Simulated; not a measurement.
# CuPd: a line through an energy map

How does the energy of CuPd (Pm-3m, No. 221; 2 atoms in the cell) vary with c/a of the conventional cell, at volume per atom = 13.08 Å³?

Program: an electronic-structure code. Level of theory: DFT LDA, scalar-relativistic, plane waves, PAW. These are calculated values, not measurements.

19 further runs of the same task are left out: 19 set aside as unsound or not needed.

**1. The structure to begin with**

Symmetry: Pm-3m, No. 221, cubic system. Conventional cell: a = 2.930 Å, b = 2.930 Å, c = 2.930 Å, α = 90.00°, β = 90.00°, γ = 90.00°. Cu (site symmetry m-3m) is surrounded by 8 Pd at 2.54 Å. Pd (site symmetry m-3m) is surrounded by 8 Cu at 2.54 Å.

Coordinates:

```cif
data_structure
_symmetry_space_group_name_H-M 'Pm-3m'
_symmetry_Int_Tables_number 221
_cell_length_a 2.9297
_cell_length_b 2.9297
_cell_length_c 2.9297
_cell_angle_alpha 90.000
_cell_angle_beta 90.000
_cell_angle_gamma 90.000
_cell_volume 25.15
loop_
_atom_site_label
_atom_site_type_symbol
_atom_site_symmetry_multiplicity
_atom_site_Wyckoff_symbol
_atom_site_fract_x
_atom_site_fract_y
_atom_site_fract_z
_atom_site_occupancy
Cu1 Cu 1 a 0.00000 0.00000 0.00000 1
Pd1 Pd 1 b 0.50000 0.50000 0.50000 1
```

It is the result of an earlier relaxation at this level (volume 12.57 Å³/atom; gap on the mesh: none (metal)).

**2. Plan of the line**

The energy is mapped over volume and the cell's shape.

First coordinate, volume per atom: 7 values from 11.06 to 14.08 Å³. Second coordinate, c/a of the conventional cell: 9 values from 0.870 to 1.518.

Nothing else is relaxed (symmetry fixes all fractional coordinates). Energies count from the relaxed crystal. Points are written as (first, second).

**3. The run at (13.08 Å³, 0.870)**

input.yaml reads:

```yaml
crystal:
  lattice:
    - [3.109056465, 0.0, 0.0]
    - [0.0, 3.109056465, 0.0]
    - [0.0, 0.0, 2.7055009359]
  atoms:
    - { symbol: Cu, position: [0.0, 0.0, 0.0] }
    - { symbol: Pd, position: [0.5, 0.5, 0.5] }
basis:
  ecutwfc: 520.0
kpoints:
  mp_grid: { grid: [16, 16, 16] }
hamiltonian:
  xc: lda
scf:
  occupations: { method: gaussian, width: 0.15 }
output:
  forces: true
  stress: true
  eigenvalues: true
```

On the command line:

```sh
$ dft run input.yaml --threads 1 --pin off --max-ram 2048MiB --backend cpu --events-out ev --progress --plain --runs-dir out
```

Output (excerpt; [...] marks lines left out):

```text
Warning: RAYON_NUM_THREADS=1 ignored (pool sized by the plan → 1); use --threads N
[...]
Pseudopotentials: kind: paw
Pseudopotential: Cu, paw, valence charge 19, recommended cutoff 420 eV (normal), Cu.paw
Pseudopotential: Pd, paw, valence charge 18, recommended cutoff 420 eV (normal), Pd.paw
Functional definition: SPW92
[...]
Crystal: 2 atoms, lattice volume = 26.152 Å³
Basis set: ecut = 520 eV, 695 PW (Γ)
Bands: 23, of which v1, the nominal top of the filled ones, is band 19 counted from 1 (18 counted from 0)
Symmetry: 16 space group operations
Space group: P4/mmm (ITA 123), of the structure as read, at distance tolerance 3.0e-5 Å
k-points: 405 of 4096
[...]
SCF iter   1: F=—  HF=-13400.475792 eV  |F-HF|=—  |Δ(HF+E_count)|=         —  Δρ=1.60e-2  dr2=4.35e-2  ethr=1.77e-3  ⟨swp⟩=5.1  Hψ=38695  notcnv=0
[...]
SCF iter   7: F=-13400.463709 eV  HF=-13400.463709 eV  |F-HF|=6.71e-9  |Δ(HF+E_count)|=   2.08e-9  Δρ=7.76e-6  dr2=1.31e-8  ethr=2.70e-10  ⟨swp⟩=5.4  Hψ=34767  notcnv=0
[...]
SCF converged after 7 iterations
Free energy (F): -13400.463709 eV
[...]
E sigma→0 (E₀):  -13400.456122 eV
Entropy (-TS):   -0.015174 eV (-7.587 meV/atom)
Fermi energy:    18.159606 eV
[...]
--- Forces (eV/Å), atoms counted from 1 ---
  atom   1  Cu    -0.00000000    -0.00000000     0.00000000
  atom   2  Pd     0.00000000     0.00000000     0.00000000
[...]
--- Stress (GPa, compression-positive) ---
       -8.495686       0.000000       0.000000
        0.000000      -8.495686       0.000000
        0.000000       0.000000      -2.011893
  P = ⅓ Tr σ = -6.3344 GPa (-63.344 kbar)
--- Band table (eV; the first three rows and the last of 405) ---
  k-point 0: bands = ["-92.8740", "-65.6385", "-50.7249", "-50.6736", "-50.6736", "-31.3878", "-31.3878", "-31.3335", "10.0678", "13.3248", "13.3688", "15.0807", "15.8701", "15.8701", "16.3442", "17.2502", "17.9236", "17.9236", "18.0313", "25.4825", "25.4825", "30.4090", "32.9516"]
[...]
```

Run time: 7 s. Hardware: 1 thread of Intel Xeon 6975P-C (Granite Rapids), shared host; peak memory 0.58 GiB.

That is 33 meV/atom from the zero.

**4. Grid point (13.08 Å³, 0.933)**

Changes to input.yaml since step 3:

```diff
@@ -2,5 +2,5 @@
   lattice:
-    - [3.109056465, 0.0, 0.0]
-    - [0.0, 3.109056465, 0.0]
-    - [0.0, 0.0, 2.7055009359]
+    - [3.0378905532, 0.0, 0.0]
+    - [0.0, 3.0378905532, 0.0]
+    - [0.0, 0.0, 2.8337443081]
   atoms:
```

On the command line:

```sh
$ dft run input.yaml --threads 1 --pin off --max-ram 2048MiB --backend cpu --events-out ev --progress --plain --runs-dir out
```

Output (excerpt; [...] marks lines left out):

```text
Warning: RAYON_NUM_THREADS=1 ignored (pool sized by the plan → 1); use --threads N
[...]
Pseudopotentials: kind: paw
Pseudopotential: Cu, paw, valence charge 19, recommended cutoff 420 eV (normal), Cu.paw
Pseudopotential: Pd, paw, valence charge 18, recommended cutoff 420 eV (normal), Pd.paw
Functional definition: SPW92
[...]
Crystal: 2 atoms, lattice volume = 26.152 Å³
Basis set: ecut = 520 eV, 715 PW (Γ)
Bands: 23, of which v1, the nominal top of the filled ones, is band 19 counted from 1 (18 counted from 0)
Symmetry: 16 space group operations
Space group: P4/mmm (ITA 123), of the structure as read, at distance tolerance 3.0e-5 Å
k-points: 405 of 4096
[...]
SCF iter   1: F=—  HF=-13400.507165 eV  |F-HF|=—  |Δ(HF+E_count)|=         —  Δρ=1.61e-2  dr2=4.03e-2  ethr=1.77e-3  ⟨swp⟩=5.1  Hψ=38560  notcnv=0
[...]
SCF iter   6: F=-13400.495957 eV  HF=-13400.495957 eV  |F-HF|=6.95e-9  |Δ(HF+E_count)|=   1.12e-7  Δρ=6.04e-6  dr2=6.32e-9  ethr=2.70e-10  ⟨swp⟩=5.8  Hψ=38835  notcnv=0
[...]
SCF converged after 6 iterations
Free energy (F): -13400.495957 eV
[...]
E sigma→0 (E₀):  -13400.487503 eV
Entropy (-TS):   -0.016907 eV (-8.454 meV/atom)
Fermi energy:    18.068633 eV
[...]
--- Forces (eV/Å), atoms counted from 1 ---
  atom   1  Cu    -0.00000000    -0.00000000     0.00000000
  atom   2  Pd     0.00000000     0.00000000     0.00000000
[...]
--- Stress (GPa, compression-positive) ---
       -7.953140       0.000000       0.000000
        0.000000      -7.953140       0.000000
        0.000000       0.000000      -5.415825
  P = ⅓ Tr σ = -7.1074 GPa (-71.074 kbar)
--- Band table (eV; the first three rows and the last of 405) ---
  k-point 0: bands = ["-92.8769", "-65.6300", "-50.7042", "-50.6908", "-50.6908", "-31.3843", "-31.3843", "-31.3501", "10.0665", "13.3745", "13.3896", "15.2925", "15.6769", "15.6769", "16.6740", "17.0997", "17.9127", "17.9127", "17.9731", "26.2128", "26.2128", "28.6180", "33.7388"]
[...]
```

Run time: 7.2 s. Hardware: 1 thread of Intel Xeon 6975P-C (Granite Rapids), shared host; peak memory 0.57 GiB.

That is 17 meV/atom from the zero.

**5. Point (13.08 Å³, 1.000)**

Changes to input.yaml since step 4:

```diff
@@ -2,5 +2,5 @@
   lattice:
-    - [3.0378905532, 0.0, 0.0]
-    - [0.0, 3.0378905532, 0.0]
-    - [0.0, 0.0, 2.8337443081]
+    - [2.968257924, 0.0, 0.0]
+    - [0.0, 2.968257924, 0.0]
+    - [0.0, 0.0, 2.968257924]
   atoms:
@@ -20 +20,5 @@
   eigenvalues: true
+  write_density: true
+  write_potential: true
+  elf: true
+  volumetric_format: npy
```

On the command line:

```sh
$ dft run input.yaml --threads 1 --pin off --max-ram 2048MiB --backend cpu --events-out ev --progress --plain --runs-dir out
```

Output (excerpt; [...] marks lines left out):

```text
[...]
SCF converged after 6 iterations
Free energy (F): -13400.505131 eV
[...]
E sigma→0 (E₀):  -13400.497159 eV
Entropy (-TS):   -0.015944 eV (-7.972 meV/atom)
Fermi energy:    18.044071 eV
[...]
--- Forces (eV/Å), atoms counted from 1 ---
  atom   1  Cu    -0.00000000     0.00000000     0.00000000
  atom   2  Pd     0.00000000     0.00000000     0.00000000
[...]
--- Stress (GPa, compression-positive) ---
       -7.331011      -0.000000       0.000000
       -0.000000      -7.331011       0.000000
        0.000000       0.000000      -7.331011
  P = ⅓ Tr σ = -7.3310 GPa (-73.310 kbar)
--- Band table (eV; the first three rows and the last of 165) ---
  k-point 0: bands = ["-92.8863", "-65.6242", "-50.7050", "-50.7050", "-50.7050", "-31.3707", "-31.3707", "-31.3707", "10.0661", "13.3909", "13.3909", "15.5251", "15.5251", "15.5251", "16.9140", "16.9140", "17.9239", "17.9239", "17.9239", "26.9781", "26.9781", "26.9781", "34.3163"]
[...]
```

Run time: 4.2 s. Hardware: 1 thread of Intel Xeon 6975P-C (Granite Rapids), shared host; peak memory 0.44 GiB.

Density in a lattice plane of the grid's cell (edges 2.97 and 2.97 Å, at 0.000 of the third edge), which holds Cu.

Values in e/Å³, 12 rows by 12 columns:
```
39.94 23.54  6.75  1.38  0.35  0.21  0.18  0.21  0.35  1.38  6.75 23.54
10.49  6.75  2.45  0.71  0.28  0.20  0.18  0.20  0.28  0.71  2.45  6.75
 1.87  1.38  0.71  0.36  0.24  0.20  0.19  0.20  0.24  0.36  0.71  1.38
 0.39  0.35  0.28  0.24  0.21  0.20  0.20  0.20  0.21  0.24  0.28  0.35
 0.21  0.21  0.20  0.20  0.20  0.22  0.22  0.22  0.20  0.20  0.20  0.21
 0.18  0.18  0.18  0.19  0.20  0.22  0.23  0.22  0.20  0.19  0.18  0.18
 0.21  0.21  0.20  0.20  0.20  0.22  0.22  0.22  0.20  0.20  0.20  0.21
 0.39  0.35  0.28  0.24  0.21  0.20  0.20  0.20  0.21  0.24  0.28  0.35
 1.87  1.38  0.71  0.36  0.24  0.20  0.19  0.20  0.24  0.36  0.71  1.38
10.49  6.75  2.45  0.71  0.28  0.20  0.18  0.20  0.28  0.71  2.45  6.75
39.94 23.54  6.75  1.38  0.35  0.21  0.18  0.21  0.35  1.38  6.75 23.54
69.94 39.94 10.49  1.87  0.39  0.21  0.18  0.21  0.39  1.87 10.49 39.94
```
Columns run along the first of these edges and rows up along the second, over one cell in 12 and 12 even steps from the bottom left corner. Atoms in the plane (fractional): Cu at (0.00, 0.00).

ELF in the same plane.

Ten even steps from '0' (0.16) to '9' (0.93):
```
986421000000000000012468
664310000000000000001346
432110000000000000001123
111000000000000000000011
000000000000000000000000
000000000000000000000000
000000000000000000000000
000000000000000000000000
000000000000000000000000
000000000000000000000000
000000000000000000000000
000000000000000000000000
000000000000000000000000
000000000000000000000000
000000000000000000000000
111000000000000000000011
432110000000000000001123
664310000000000000001346
986421000000000000012468
998531000000000000013589
```
Columns run along the first of these edges and rows up along the second, over one cell in 24 and 20 even steps from the bottom left corner. Atoms in the plane (fractional): Cu at (0.00, 0.00).

Both are smooth fields of the valence electrons: close to the nuclei they are not physical.

Energy on the map's scale: 12 meV/atom.

**6. Point (13.08 Å³, 1.072)**

input.yaml reads:

```yaml
crystal:
  lattice:
    - [2.9002584941, 0.0, 0.0]
    - [0.0, 2.9002584941, 0.0]
    - [0.0, 0.0, 3.1090771057]
  atoms:
    - { symbol: Cu, position: [0.0, 0.0, 0.0] }
    - { symbol: Pd, position: [0.5, 0.5, 0.5] }
basis:
  ecutwfc: 520.0
kpoints:
  mp_grid: { grid: [16, 16, 16] }
hamiltonian:
  xc: lda
scf:
  occupations: { method: gaussian, width: 0.15 }
output:
  forces: true
  stress: true
  eigenvalues: true
```

On the command line:

```sh
$ dft run input.yaml --threads 1 --pin off --max-ram 2048MiB --backend cpu --events-out ev --progress --plain --runs-dir out
```

Output (excerpt; [...] marks lines left out):

```text
Warning: RAYON_NUM_THREADS=1 ignored (pool sized by the plan → 1); use --threads N
[...]
Pseudopotentials: kind: paw
Pseudopotential: Cu, paw, valence charge 19, recommended cutoff 420 eV (normal), Cu.paw
Pseudopotential: Pd, paw, valence charge 18, recommended cutoff 420 eV (normal), Pd.paw
Functional definition: SPW92
[...]
Crystal: 2 atoms, lattice volume = 26.152 Å³
Basis set: ecut = 520 eV, 707 PW (Γ)
Bands: 23, of which v1, the nominal top of the filled ones, is band 19 counted from 1 (18 counted from 0)
Symmetry: 16 space group operations
Space group: P4/mmm (ITA 123), of the structure as read, at distance tolerance 3.0e-5 Å
k-points: 405 of 4096
[...]
SCF iter   1: F=—  HF=-13400.510189 eV  |F-HF|=—  |Δ(HF+E_count)|=         —  Δρ=1.61e-2  dr2=3.96e-2  ethr=1.77e-3  ⟨swp⟩=5.1  Hψ=38554  notcnv=0
[...]
SCF iter   6: F=-13400.499222 eV  HF=-13400.499222 eV  |F-HF|=8.50e-9  |Δ(HF+E_count)|=   1.06e-7  Δρ=6.54e-6  dr2=8.60e-9  ethr=2.70e-10  ⟨swp⟩=5.8  Hψ=39008  notcnv=0
[...]
SCF converged after 6 iterations
Free energy (F): -13400.499222 eV
[...]
E sigma→0 (E₀):  -13400.491128 eV
Entropy (-TS):   -0.016188 eV (-8.094 meV/atom)
Fermi energy:    18.062436 eV
[...]
--- Forces (eV/Å), atoms counted from 1 ---
  atom   1  Cu     0.00000000     0.00000000     0.00000000
  atom   2  Pd     0.00000000     0.00000000     0.00000000
[...]
--- Stress (GPa, compression-positive) ---
       -6.765633       0.000000       0.000000
        0.000000      -6.765633       0.000000
        0.000000       0.000000      -8.057143
  P = ⅓ Tr σ = -7.1961 GPa (-71.961 kbar)
--- Band table (eV; the first three rows and the last of 405) ---
  k-point 0: bands = ["-92.8775", "-65.6289", "-50.6968", "-50.6955", "-50.6955", "-31.3943", "-31.3612", "-31.3612", "10.0662", "13.3594", "13.4108", "15.4347", "15.4347", "15.7778", "16.7046", "17.0685", "17.8931", "17.9501", "17.9501", "25.4849", "27.7777", "27.7778", "33.0882"]
[...]
```

It took 6.7 s on 1 thread of Intel Xeon 6975P-C (Granite Rapids), shared host; peak memory 0.57 GiB.

That is 15 meV/atom from the zero.

**7. Grid point (13.08 Å³, 1.149)**

Changes to input.yaml since step 6:

```diff
@@ -2,5 +2,5 @@
   lattice:
-    - [2.9002584941, 0.0, 0.0]
-    - [0.0, 2.9002584941, 0.0]
-    - [0.0, 0.0, 3.1090771057]
+    - [2.8338037027, 0.0, 0.0]
+    - [0.0, 2.8338037027, 0.0]
+    - [0.0, 0.0, 3.2566072151]
   atoms:
@@ -20 +20,5 @@
   eigenvalues: true
+  write_density: true
+  write_potential: true
+  elf: true
+  volumetric_format: npy
```

On the command line:

```sh
$ dft run input.yaml --threads 1 --pin off --max-ram 2048MiB --backend cpu --events-out ev --progress --plain --runs-dir out
```

Output:

```text
[... 31 lines left out ...]
SCF 1 converged in 6 iterations: F = -13400.489241 eV  dr2 = 3.26e-9
SCF converged after 6 iterations
Free energy (F): -13400.489241 eV
Harris-Foulkes:  -13400.489241 eV  (|F-HF|=2.84e-9)
Internal energy: -13400.473975 eV  (E = F + TS)
E sigma→0 (E₀):  -13400.481608 eV
Entropy (-TS):   -0.015267 eV (-7.633 meV/atom)
Fermi energy:    18.103653 eV
--- Per-component energies (eV) ---
  E_band       = -480.798644
  E_kinetic    = 815.280063
  E_local      = -5833.405628  (includes V_loc(G=0)·N_el)
  E_nonlocal   = 618.819202
  E_hartree    = 2516.212793
  E_xc         = -257.048699
  E_vxc        = -327.244933  (∫ρ·V_xc dr)
  E_paw        = -5217.564725  (= ΣΔE_a)
  E_vpaw       = -786.673168  (= ΣTr[D̂ρ^β])
  E_aug_tail   = 0.000165  (compensation charges beyond the density's cutoff)
  E_ewald      = -6043.897540
  E_core_change = 1.130394  (= ΣΔE_core)
  E_smearing   = -0.015267  (= −TS)
  E_closure    = 0.000000  (closes the sum)
  Σ components = -13400.489241   (vs F -13400.489241, Δ=0.00e0)
--- Forces (eV/Å), atoms counted from 1 ---
  atom   1  Cu     0.00000000     0.00000000     0.00000000
  atom   2  Pd     0.00000000     0.00000000     0.00000000
  max |Σ_I F_I| component: 5.05e-29 eV/Å
--- Stress (GPa, compression-positive) ---
       -6.682539       0.000000       0.000000
        0.000000      -6.682539       0.000000
        0.000000       0.000000      -7.622095
  P = ⅓ Tr σ = -6.9957 GPa (-69.957 kbar)
--- Band table (eV; the first three rows and the last of 405) ---
  k-point 0: bands = ["-92.8704", "-65.6400", "-50.6919", "-50.6857", "-50.6857", "-31.4019", "-31.3603", "-31.3603", "10.0658", "13.3173", "13.4183", "15.4032", "15.4032", "16.0284", "16.4635", "17.1286", "17.8759", "17.9784", "17.9784", "24.1282", "28.6118", "28.6118", "31.6990"]
  k-point 1: bands = ["-92.8704", "-65.6399", "-50.6919", "-50.6857", "-50.6857", "-31.4033", "-31.3602", "-31.3602", "10.1298", "13.3427", "13.4416", "15.4138", "15.4138", "16.0420", "16.4350", "17.1210", "17.8602", "17.9263", "17.9263", "23.7718", "28.7360", "28.7360", "32.1258"]
  k-point 2: bands = ["-92.8704", "-65.6398", "-50.6922", "-50.6856", "-50.6856", "-31.4072", "-31.3601", "-31.3601", "10.3198", "13.4151", "13.5105", "15.4463", "15.4463", "16.0819", "16.3514", "17.0979", "17.7787", "17.7787", "17.8144", "22.8915", "29.0990", "29.0990", "33.1940"]
  k-point 404: bands = ["-92.8683", "-65.6133", "-50.7007", "-50.7007", "-50.6915", "-31.5054", "-31.5054", "-31.4049", "13.7530", "14.2020", "14.2020", "15.1684", "15.3956", "15.3956", "16.6539", "16.9276", "17.5262", "18.2493", "24.5819", "25.9856", "25.9856", "26.4850", "26.9643"]
```

It took 10 s on 1 thread of Intel Xeon 6975P-C (Granite Rapids), shared host; peak memory 0.57 GiB.

Density in a lattice plane of the grid's cell (edges 2.83 and 3.26 Å, at 0.000 of the third edge), which holds Cu.

Ten even steps from '0' (0.15 e/Å³) to '9' (70.06 e/Å³):
```
75310000000000000135
33200000000000000023
11000000000000000001
00000000000000000000
00000000000000000000
00000000000000000000
00000000000000000000
00000000000000000000
00000000000000000000
00000000000000000000
00000000000000000000
00000000000000000000
00000000000000000000
00000000000000000000
00000000000000000000
00000000000000000000
11000000000000000001
33200000000000000023
75310000000000000135
97420000000000000247
```
Columns run along the first of these edges and rows up along the second, over one cell in 20 and 20 even steps from the bottom left corner. Atoms in the plane (fractional): Cu at (0.00, 0.00).

ELF in the same plane.

Values, 12 rows by 10 columns:
```
0.73 0.53 0.24 0.17 0.17 0.20 0.17 0.17 0.24 0.53
0.33 0.26 0.19 0.17 0.20 0.23 0.20 0.17 0.19 0.26
0.19 0.18 0.16 0.19 0.23 0.23 0.23 0.19 0.16 0.18
0.16 0.16 0.19 0.22 0.22 0.22 0.22 0.22 0.19 0.16
0.18 0.19 0.21 0.21 0.21 0.21 0.21 0.21 0.21 0.19
0.19 0.19 0.20 0.21 0.21 0.21 0.21 0.21 0.20 0.19
0.18 0.19 0.21 0.21 0.21 0.21 0.21 0.21 0.21 0.19
0.16 0.16 0.19 0.22 0.22 0.22 0.22 0.22 0.19 0.16
0.19 0.18 0.16 0.19 0.23 0.23 0.23 0.19 0.16 0.18
0.33 0.26 0.19 0.17 0.20 0.23 0.20 0.17 0.19 0.26
0.73 0.53 0.24 0.17 0.17 0.20 0.17 0.17 0.24 0.53
0.93 0.72 0.29 0.18 0.16 0.19 0.16 0.18 0.29 0.72
```
Columns run along the first of these edges and rows up along the second, over one cell in 10 and 12 even steps from the bottom left corner. Atoms in the plane (fractional): Cu at (0.00, 0.00).

Both are smooth fields of the valence electrons: close to the nuclei they are not physical.

Energy on the map's scale: 20 meV/atom.

**8. Changing settings: ecutwfc 14.7 Ry, accuracy medium**

Changes to input.yaml since step 7:

```diff
@@ -9,3 +9,3 @@
 basis:
-  ecutwfc: 520.0
+  ecutwfc: "14.7 Ry"
 kpoints:
@@ -18,7 +18,4 @@
   forces: true
+  eigenvalues: true
   stress: true
-  eigenvalues: true
-  write_density: true
-  write_potential: true
-  elf: true
-  volumetric_format: npy
+accuracy: medium
```

On the command line:

```sh
$ dft run input.yaml --threads 1 --pin off --max-ram 2048MiB --backend cpu --events-out ev --progress --plain --runs-dir out
```

Output (excerpt; [...] marks lines left out):

```text
Warning: basis.ecutwfc = 200.00368890801178 eV is below the records' recommended 420 eV, and the density's cutoff is lower with it unless basis.ecutrho_ratio is high enough to keep the records' density cutoff: compare with a run at a higher cutoff
Warning: RAYON_NUM_THREADS=1 ignored (pool sized by the plan → 1); use --threads N
[...]
Pseudopotentials: kind: paw
Pseudopotential: Cu, paw, valence charge 19, recommended cutoff 420 eV (normal), Cu.paw
Pseudopotential: Pd, paw, valence charge 18, recommended cutoff 420 eV (normal), Pd.paw
Functional definition: SPW92
[...]
Crystal: 2 atoms, lattice volume = 26.152 Å³
Basis set: ecut = 200.00368890801178 eV, 155 PW (Γ)
Bands: 23, of which v1, the nominal top of the filled ones, is band 19 counted from 1 (18 counted from 0)
Symmetry: 16 space group operations
Space group: P4/mmm (ITA 123), of the structure as read, at distance tolerance 3.0e-5 Å
k-points: 405 of 4096
[...]
SCF iter   1: F=—  HF=-13377.820359 eV  |F-HF|=—  |Δ(HF+E_count)|=         —  Δρ=2.12e-1  dr2=5.83e0  ethr=1.77e-3  ⟨swp⟩=3.8  Hψ=32834  notcnv=0
[...]
SCF iter   7: F=-13373.398542 eV  HF=-13373.398542 eV  |F-HF|=5.33e-9  |Δ(HF+E_count)|=   7.66e-8  Δρ=5.77e-6  dr2=6.00e-9  ethr=2.70e-10  ⟨swp⟩=4.5  Hψ=28162  notcnv=0
[...]
SCF converged after 7 iterations
Free energy (F): -13373.398542 eV
[...]
E sigma→0 (E₀):  -13373.394052 eV
Entropy (-TS):   -0.008980 eV (-4.490 meV/atom)
Fermi energy:    17.295763 eV
[...]
--- Forces (eV/Å), atoms counted from 1 ---
  atom   1  Cu    -0.00000000    -0.00000000     0.00000000
  atom   2  Pd     0.00000000     0.00000000     0.00000000
[...]
--- Stress (GPa, compression-positive) ---
      -23.695337       0.000000       0.000000
        0.000000     -23.695337       0.000000
        0.000000       0.000000     -38.044321
  P = ⅓ Tr σ = -28.4783 GPa (-284.783 kbar)
--- Band table (eV; the first three rows and the last of 405) ---
  k-point 0: bands = ["-95.1457", "-68.8679", "-53.0482", "-53.0482", "-52.9622", "-33.3731", "-33.3255", "-33.3255", "10.1371", "12.9708", "13.6356", "14.7532", "14.9385", "14.9385", "15.0725", "15.7594", "17.3330", "17.4627", "17.4627", "24.4987", "29.1070", "29.1070", "31.8737"]
[...]
```

It took 2.9 s on 1 thread of Intel Xeon 6975P-C (Granite Rapids), shared host; peak memory 0.43 GiB.

| run | ending | energy change | pressure (GPa) | gap (eV) | force (eV/Å) | cycles | time |
| --- | --- | --- | --- | --- | --- | --- | --- |
| step 7 | converged | 0 | -7.0 | 0.00 | 0.00 | 6 | 10 s |
| variant | converged | +13.55 eV/atom | -28.5 | 0.00 | 0.00 | 7 | 2.9 s |

Changing the cutoff and accuracy level moves the energy by +13.55 eV/atom, and the pressure goes from -7.0 to -28.5 GPa. The log warns that the cutoff is under what these potentials recommend, so the shift holds truncation error. The variant is not converged in its settings.

(Part 1 of 2 ends here.)
